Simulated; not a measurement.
# Nb2O5 (C2/m): a series of runs, part 2 of 2

The steps go on from the part before.

## (3) Band structure, LDA

The input, input.yaml:

```yaml
crystal:
  lattice:
    - [6.50374274, -1.9294121456, 0.0]
    - [6.50374274, 1.9294121456, 0.0]
    - [-0.0588419204, 0.0, 4.0181868313]
  atoms:
    - { symbol: Nb, position: [0.14652102, 0.14652102, 0.06806072] }
    - { symbol: Nb, position: [0.85347898, 0.85347898, 0.93193928] }
    - { symbol: O, position: [0.31489838, 0.31489838, 0.99456797] }
    - { symbol: O, position: [0.68510162, 0.68510162, 0.00543203] }
    - { symbol: O, position: [0.0, 0.0, 0.0] }
    - { symbol: O, position: [0.149038, 0.149038, 0.51562655] }
    - { symbol: O, position: [0.850962, 0.850962, 0.48437345] }
hamiltonian:
  xc: lda
  pseudopotentials: { kind: paw }
kpoints:
  mp_grid: { grid: [7, 7, 7] }
  band_path:
    path:
      - [[0.0, 0.0, 0.0], [0.4999751291, 0.4999751291, -0.9989504714], [-2.0788955048, -2.0788955048, -1.4700454133], [0.5, 0.5, -0.5], [0.7290362207, 0.2709637793, -0.5]]
      - [[0.2709637793, -0.2709637793, 0.5], [0.0, 0.0, 0.5], [3.0788457631, 3.0788457631, 0.4721444706], [3.0788955048, 3.0788955048, 0.4700454133]]
      - [[-2.0788457631, -3.0788457631, -0.4721444706], [0.5000248709, -0.4999751291, -0.0010495286], [0.5, -0.5, 0.0], [0.0, 0.0, 0.0], [0.5, 0.0, -0.5]]
      - [[0.5, 0.0, 0.0], [0.0, 0.0, 0.0]]
    npoints: 10
scf:
  occupations: { method: fermi_dirac, width: 0.05 }
  n_extra_bands: 17
output:
  forces: true
  stress: true
  eigenvalues: true
  fatbands: false
```

Potentials or basis: built-in PAW.

Run with:

```sh
> dft run input.yaml --threads 4 --pin off --max-ram 11264MiB --backend cpu --events-out ev --progress --plain --runs-dir out
```

Output:

```text
Warning: RAYON_NUM_THREADS=4 ignored (pool sized by the plan → 4); use --threads N
scf.n_extra_bands = 17 over 28 filled bands (N_el = 56.0): the run solves 45 bands
Engine: dft, aarch64-unknown-linux-gnu
Pseudopotentials: kind: paw
Pseudopotential: Nb, paw, valence charge 13, recommended cutoff 420 eV (normal), Nb.paw
Pseudopotential: O, paw, valence charge 6, recommended cutoff 420 eV (normal), O.paw
Functional definition: SPW92
  exchange = slater_x
  correlation = pw_c
Crystal: 7 atoms, lattice volume = 100.844 Å³
Basis set: ecut = 420 eV, 1981 PW (Γ)
Bands: 45, of which v1, the nominal top of the filled ones, is band 28 counted from 1 (27 counted from 0)
Symmetry: 4 space group operations
Space group: C2/m (ITA 12), of the structure as read, at distance tolerance 4.7e-5 Å
k-points: 100 of 343
Non-local potential: Nb, projectors of the file, l = 0: 3, l = 1: 2, l = 2: 2, l = 3: 1
Non-local potential: O, projectors of the file, l = 0: 2, l = 1: 2, l = 2: 1
PAW form: soft (Blöchl's): semilocal exchange-correlation on the pseudo side does not see the compensation charge
PAW frozen core: Nb, regenerated for the run's functional, and the local potential with it (the file was generated under x = pbe(κ = 0.804, μ = 0.2195149727645171), c = pbe(β = 0.06672455060314922))
PAW frozen core: O, regenerated for the run's functional, and the local potential with it (the file was generated under x = pbe(κ = 0.804, μ = 0.2195149727645171), c = pbe(β = 0.06672455060314922))
PAW one-centre angular grid: Nb, 590 points (default); XC on 64 Gauss nodes
PAW one-centre angular grid: O, 110 points (default); XC on 64 Gauss nodes
Initial density: superposition of atomic densities (neutral atoms: chi_scale 0, normalization atom), corrected by the library's trained network
Initial wavefunctions: pseudopotential atomic-orbital guess
Functional: x = slater, c = lda
SCF iter   1: F=—  HF=-11667.521026 eV  |F-HF|=—  |Δ(HF+E_count)|=         —  Δρ=1.91e-2  dr2=3.51e-1  ethr=1.77e-3  ⟨swp⟩=6.0  Hψ=19350  notcnv=0  defer=322
preconditioner: auto → Resta (q_TF=auto, 2.474 Å⁻¹)  ε∞=3.8  [insulator: Δε(μ)=1.920 eV  Ē_g=14.042 eV  σ=0.050 eV  W_gap=1.00  n_scr=28 (ndim 8)  ℏωp=23.4 eV  f_vac=0.167  D(μ)=0.00/eV (n_scr^D=0)  ε∞_Penn≈3.8]
SCF iter   2: F=—  HF=-11667.468568 eV  |F-HF|=—  |Δ(HF+E_count)|=   5.25e-2  Δρ=1.03e-2  dr2=9.36e-2  ethr=6.27e-4  ⟨swp⟩=2.5  Hψ=7455  notcnv=0  defer=992
SCF iter   3: F=—  HF=-11667.450368 eV  |F-HF|=—  |Δ(HF+E_count)|=   1.82e-2  Δρ=2.79e-3  dr2=5.41e-3  ethr=1.67e-4  ⟨swp⟩=2.0  Hψ=5787  notcnv=0  defer=992
SCF iter   4: F=—  HF=-11667.449375 eV  |F-HF|=—  |Δ(HF+E_count)|=   9.94e-4  Δρ=1.60e-3  dr2=2.38e-3  ethr=9.66e-6  ⟨swp⟩=2.0  Hψ=5161  notcnv=0  defer=992
SCF iter   5: F=—  HF=-11667.448894 eV  |F-HF|=—  |Δ(HF+E_count)|=   4.81e-4  Δρ=2.96e-4  dr2=9.65e-5  ethr=4.26e-6  ⟨swp⟩=2.0  Hψ=5041  notcnv=0  defer=992
SCF iter   6: F=—  HF=-11667.448911 eV  |F-HF|=—  |Δ(HF+E_count)|=   1.73e-5  Δρ=1.69e-4  dr2=3.58e-5  ethr=1.72e-7  ⟨swp⟩=2.2  Hψ=5750  notcnv=0  defer=992
SCF iter   7: F=—  HF=-11667.448908 eV  |F-HF|=—  |Δ(HF+E_count)|=   3.04e-6  Δρ=8.62e-5  dr2=9.82e-6  ethr=6.39e-8  ⟨swp⟩=2.0  Hψ=5161  notcnv=0  defer=992
SCF iter   8: F=—  HF=-11667.448908 eV  |F-HF|=—  |Δ(HF+E_count)|=   3.22e-7  Δρ=2.68e-5  dr2=9.60e-7  ethr=1.75e-8  ⟨swp⟩=2.0  Hψ=5036  notcnv=0  defer=992
SCF iter   9: F=-11667.448908 eV  HF=-11667.448908 eV  |F-HF|=6.94e-8  |Δ(HF+E_count)|=   5.75e-7  Δρ=6.97e-6  dr2=6.26e-8  ethr=1.79e-10  ⟨swp⟩=9.7  Hψ=22611  notcnv=0
SCF 1 converged in 9 iterations: F = -11667.448908 eV  dr2 = 6.26e-8
NSCF: frozen V_eff on 124 k-points
SCF converged after 9 iterations
Free energy (F): -11667.448908 eV
Harris-Foulkes:  -11667.448908 eV  (|F-HF|=6.94e-8)
Internal energy: -11667.448908 eV  (E = F + TS)
E sigma→0 (E₀):  -11667.448908 eV
Fermi energy:    6.751189 eV
--- Per-component energies (eV) ---
  E_band       = -515.260544
  E_kinetic    = 1649.159045
  E_local      = -4775.013144  (includes V_loc(G=0)·N_el)
  E_nonlocal   = 487.527255
  E_hartree    = 1704.434728
  E_xc         = -706.510266
  E_vxc        = -884.966976  (∫ρ·V_xc dr)
  E_paw        = -6661.819873  (= ΣΔE_a)
  E_vpaw       = -400.850731  (= ΣTr[D̂ρ^β])
  E_aug_tail   = 0.012430  (compensation charges beyond the density's cutoff)
  E_ewald      = -3366.575079
  E_core_change = 1.335996  (= ΣΔE_core)
  E_smearing   = -0.000000  (= −TS)
  E_closure    = 0.000000  (closes the sum)
  Σ components = -11667.448908   (vs F -11667.448908, Δ=0.00e0)
--- Forces (eV/Å), atoms counted from 1 ---
  atom   1  Nb     0.03278641     0.00000000     0.25469816
  atom   2  Nb    -0.03278641     0.00000000    -0.25469816
  atom   3  O     -0.08169832     0.00000000    -0.10325290
  atom   4  O      0.08169832     0.00000000     0.10325290
  atom   5  O      0.00000000     0.00000000     0.00000000
  atom   6  O     -0.01869394     0.00000000    -0.62811459
  atom   7  O      0.01869394     0.00000000     0.62811459
  max |Σ_I F_I| component: 0.00e0 eV/Å
--- Stress (GPa, compression-positive) ---
      -10.556243       0.000000       0.060582
        0.000000      -9.816998       0.000000
        0.060582       0.000000     -11.896539
  P = ⅓ Tr σ = -10.7566 GPa (-107.566 kbar)
--- Band table (eV; the first three rows and the last of 100) ---
  k-point 0: bands = ["-48.9946", "-48.9737", "-25.4062", "-25.2143", "-25.2006", "-25.1768", "-25.1091", "-25.1036", "-11.7680", "-11.1458", "-10.4914", "-10.4167", "-10.3763", "1.1028", "1.1379", "1.2716", "2.8333", "2.8805", "3.3503", "3.6109", "3.7399", "3.8864", "4.2053", "4.2441", "4.5008", "4.6070", "4.7412", "4.9199", "8.0107", "8.3499", "8.6567", "9.8887", "10.0274", "10.6807", "10.8358", "11.9088", "11.9332", "12.5580", "12.7462", "15.8283", "16.2466", "18.4336", "20.1246", "20.4547", "20.5982"]
  k-point 1: bands = ["-48.9942", "-48.9734", "-25.4052", "-25.2357", "-25.2212", "-25.1760", "-25.1084", "-25.1038", "-11.7453", "-11.1389", "-10.4704", "-10.2786", "-10.1975", "1.0890", "1.1282", "1.2439", "2.3401", "2.8759", "2.9117", "3.4672", "3.5942", "3.7356", "4.0867", "4.2804", "4.3432", "4.3689", "4.5058", "4.8312", "8.3116", "8.7167", "9.0190", "10.0414", "10.1240", "10.6921", "11.1166", "12.0501", "12.5199", "12.7194", "13.3837", "15.9603", "16.3505", "17.8066", "20.1939", "20.3749", "21.0337"]
  k-point 2: bands = ["-48.9935", "-48.9727", "-25.4032", "-25.2836", "-25.2670", "-25.1741", "-25.1067", "-25.1034", "-11.7047", "-11.1267", "-10.4598", "-9.8869", "-9.7639", "0.9647", "1.1043", "1.1623", "1.6953", "1.8875", "2.2904", "2.8309", "3.2058", "3.5768", "3.7863", "3.9274", "4.0826", "4.4368", "4.4379", "5.1707", "8.8149", "9.4882", "9.7766", "10.4449", "10.5109", "10.7453", "11.7318", "12.1602", "12.5522", "13.9229", "14.6959", "16.0416", "16.7308", "17.1914", "19.7636", "20.4198", "20.7389"]
  k-point 99: bands = ["-48.9895", "-48.9742", "-25.3337", "-25.3279", "-25.2750", "-25.2385", "-25.1724", "-25.1186", "-11.3906", "-11.0381", "-10.5276", "-9.4965", "-9.3902", "0.3510", "0.5542", "0.8309", "0.9255", "1.8162", "2.0390", "2.3451", "3.1040", "3.1598", "3.6043", "3.6799", "3.9258", "4.6995", "4.9364", "5.4943", "8.6483", "9.8547", "10.1746", "10.4365", "10.5675", "11.1077", "11.3223", "13.3371", "13.9372", "14.5519", "15.2214", "15.7686", "16.5266", "18.2718", "19.5560", "19.7264", "19.7771"]
```

It took 13 s on 4 threads of Arm Neoverse V1, shared host; peak memory 0.61 GiB.

What came out:

| Quantity | Value |
| --- | --- |
| Free energy | -11667.4489 eV |
| Pressure | -10.8 GPa |
| Largest force | 0.628 eV/Å |
| Band gap on the k mesh | 2.17 eV, indirect (least direct gap 2.78 eV) |
| Band gap along the path | 2.11 eV, indirect (least direct gap 2.73 eV) |

Forces in eV/Å, atoms in the order of the input:
```
Nb   0.033  0.000  0.255
Nb  -0.033  0.000 -0.255
O   -0.082  0.000 -0.103
O    0.082  0.000  0.103
O    0.000  0.000  0.000
O   -0.019  0.000 -0.628
O    0.019  0.000  0.628
```

Levels at the corners of the path, in eV from the valence-band top:
| point | band 24 | band 25 | band 26 | band 27 | band 28 | band 29 | band 30 | band 31 | band 32 | band 33 |
| --- | --- | --- | --- | --- | --- | --- | --- | --- | --- | --- |
| Γ | -1.41 | -1.16 | -1.05 | -0.92 | -0.74 | 2.35 | 2.69 | 3.00 | 4.23 | 4.37 |
| Y | -1.30 | -1.17 | -1.15 | -1.03 | -0.84 | 2.11 | 2.73 | 2.94 | 4.00 | 4.53 |
| F | -1.98 | -1.70 | -1.26 | -1.20 | -0.19 | 3.42 | 4.43 | 4.75 | 5.16 | 5.30 |
| L | -1.65 | -1.50 | -1.44 | -1.02 | -0.13 | 3.21 | 4.46 | 4.64 | 5.01 | 5.16 |
| I | -2.33 | -1.79 | -0.41 | -0.11 | -0.05 | 2.80 | 4.11 | 4.66 | 5.15 | 5.50 |
| I1 | -2.33 | -1.79 | -0.41 | -0.11 | -0.05 | 2.80 | 4.11 | 4.66 | 5.15 | 5.50 |
| Z | -1.99 | -1.76 | -1.27 | -1.19 | -0.18 | 3.44 | 4.44 | 4.79 | 5.22 | 5.26 |
| H | -1.98 | -1.70 | -1.26 | -1.20 | -0.19 | 3.42 | 4.43 | 4.76 | 5.16 | 5.30 |
| F1 | -1.98 | -1.70 | -1.26 | -1.20 | -0.19 | 3.42 | 4.43 | 4.75 | 5.16 | 5.30 |
| H1 | -1.98 | -1.70 | -1.26 | -1.20 | -0.19 | 3.42 | 4.43 | 4.76 | 5.16 | 5.30 |
| Y1 | -1.30 | -1.17 | -1.15 | -1.03 | -0.84 | 2.11 | 2.73 | 2.94 | 4.00 | 4.53 |
| X | -1.30 | -1.17 | -1.15 | -1.03 | -0.84 | 2.11 | 2.73 | 2.94 | 4.00 | 4.53 |
| Γ | -1.41 | -1.16 | -1.05 | -0.92 | -0.74 | 2.35 | 2.69 | 3.00 | 4.23 | 4.37 |
| N | -2.15 | -1.56 | -0.43 | -0.15 | 0.00 | 2.73 | 4.17 | 4.69 | 5.17 | 5.39 |
| M | -1.49 | -1.16 | -1.13 | -1.02 | -0.91 | 2.46 | 2.83 | 3.67 | 4.07 | 4.34 |
| Γ | -1.41 | -1.16 | -1.05 | -0.92 | -0.74 | 2.35 | 2.69 | 3.00 | 4.23 | 4.37 |

Caveat: the k mesh misses the band edges, so the gap on the mesh is wider than the one along the path; the pressure holds a Pulay correction of +0.8 GPa for the finite cutoff; the PAW data sets come from PBE, with cores solved anew for the run's functional, which leaves a small shift of forces and pressure.
